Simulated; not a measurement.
A first try at a convergence test of the plane-wave cutoff of TaSnO3, space group Pm-3m, using the program, Python API.

Run as a notebook:

```python
import dft as az
import pandas as pd
```

```python
cell = (
    az.Lattice.of([3.88, 0.0, 0.0], [0.0, 3.88, 0.0], [0.0, 0.0, 3.88])
    .atom("Ta", [0.5, 0.5, 0.5])
    .atom("Sn", [0.0, 0.0, 0.0])
    .atom("O", [0.0, 0.5, 0.5])
    .atom("O", [0.5, 0.0, 0.5])
    .atom("O", [0.5, 0.5, 0.0])
)
```

```python
[site.symbol for site in cell.resolved().sites]
```

    ['Ta', 'Sn', 'O', 'O', 'O']

```python
model = (
    cell.calculation()
    .pseudopotentials("paw", paw={"folder": "soft_1"})
    .functional("pbesol")
    .kpoints(0, 4, 4)
    .occupations("cold")
)

rows = []
for value in [250, 300, 350, 400, 450]:
    data = model.basis(value).run(threads=1).report
    rows.append((value, data["free_energy_ev"] / len(data["lattice"]["sites"]), data["n_iterations"], data["n_pw"]))
```

    Traceback (most recent call last):
      File "<cell 4>", line 11, in <module>
        data = model.basis(value).run(threads=1).report
               ~~~~~~~~~~~~~~~~~~~~~~^^^^^^^^^^^
      ...
    dft.RefusalError: invalid value for `kpoints.mp_grid.grid`: each dimension must be in 1..=255

Why does it end like this?

The fault: a mesh division is zero. The change:

```diff
--- before
+++ after
@@
     .functional("pbesol")
-    .kpoints(0, 4, 4)
+    .kpoints(mesh=(7, 7, 7), center="gamma")
     .occupations("cold")
```

Run as a notebook:

(earlier cells as before)

**Cell 4**
```python
model = (
    cell.calculation()
    .pseudopotentials("paw", paw={"folder": "soft_1"})
    .functional("pbesol")
    .kpoints(mesh=(7, 7, 7), center="gamma")
    .occupations("cold")
)

rows = []
for value in [250, 300, 350, 400, 450]:
    data = model.basis(value).run(threads=1).report
    rows.append((value, data["free_energy_ev"] / len(data["lattice"]["sites"]), data["n_iterations"], data["n_pw"]))
```
Output:
```text
DeckWarning: basis.ecutwfc = 250 eV is below the records' recommended 420 eV, and the density's cutoff is lower with it unless basis.ecutrho_ratio is high enough to keep the records' density cutoff: compare with a run at a higher cutoff
DeckWarning: soft_1/Ta.paw: the record states the generating functional pbe (its physics header spells it `PBE`), which answers neither for hamiltonian.xc's functional nor for the pbesol family's — results may be inconsistent (PPs are generated against a specific XC)
DeckWarning: soft_1/Sn.paw: the record states the generating functional pbe (its physics header spells it `PBE`), which answers neither for hamiltonian.xc's functional nor for the pbesol family's — results may be inconsistent (PPs are generated against a specific XC)
DeckWarning: soft_1/O.paw: the record states the generating functional pbe (its physics header spells it `PBE`), which answers neither for hamiltonian.xc's functional nor for the pbesol family's — results may be inconsistent (PPs are generated against a specific XC)
DeckWarning: basis.ecutwfc = 300 eV is below the records' recommended 420 eV, and the density's cutoff is lower with it unless basis.ecutrho_ratio is high enough to keep the records' density cutoff: compare with a run at a higher cutoff
DeckWarning: basis.ecutwfc = 350 eV is below the records' recommended 420 eV, and the density's cutoff is lower with it unless basis.ecutrho_ratio is high enough to keep the records' density cutoff: compare with a run at a higher cutoff
DeckWarning: basis.ecutwfc = 400 eV is below the records' recommended 420 eV, and the density's cutoff is lower with it unless basis.ecutrho_ratio is high enough to keep the records' density cutoff: compare with a run at a higher cutoff
```

**Cell 5**
```python
table = pd.DataFrame(rows, columns=["cutoff (eV)", "F/atom (eV)", "iterations", "plane waves"])
table.round(5)
```
Output:
```text
   cutoff (eV)  F/atom (eV)  iterations  plane waves
0          250  -3487.41543           8          515
1          300  -3488.13351           8          739
2          350  -3488.29938           8          895
3          400  -3488.33226           8         1045
4          450  -3488.33702           8         1309
```

**Cell 6**
```python
# the last row is the reference
for row in rows[:-1]:
    shift = 1000 * (row[1] - rows[-1][1])
    print(f"{row[0]}: {shift:+.2f} meV/atom" + ("  (within 2 meV)" if abs(shift) < 2 else ""))
```
Output:
```text
250: +921.60 meV/atom
300: +203.51 meV/atom
350: +37.65 meV/atom
400: +4.77 meV/atom
```

Notes:
- The cell holds an odd number of electrons and is run without spin, so a magnetic state may lie lower.
- For a metal this k-point mesh is coarse: on a finer one energies can move by several to tens of meV an atom and pressures by half a GPa or more, differences at one mesh by less.
- The PAW files read here were made with PBE, not with each functional that runs on them.
- Spin-orbit coupling, which matters for elements this heavy, is left out.
- The structure is a deposited one; some such entries were measured under pressure or heat, so a shift against it needn't be the functional's error alone.
- Warnings are shown shortened and without file and line.
- Shifts are counted from the last row, which is itself no proven limit.
- Processor time in the engine: 6.2 s on 1 thread of Intel(R) Xeon(R) Processor @ 2.30GHz (shared host), peak memory 0.57 GiB.
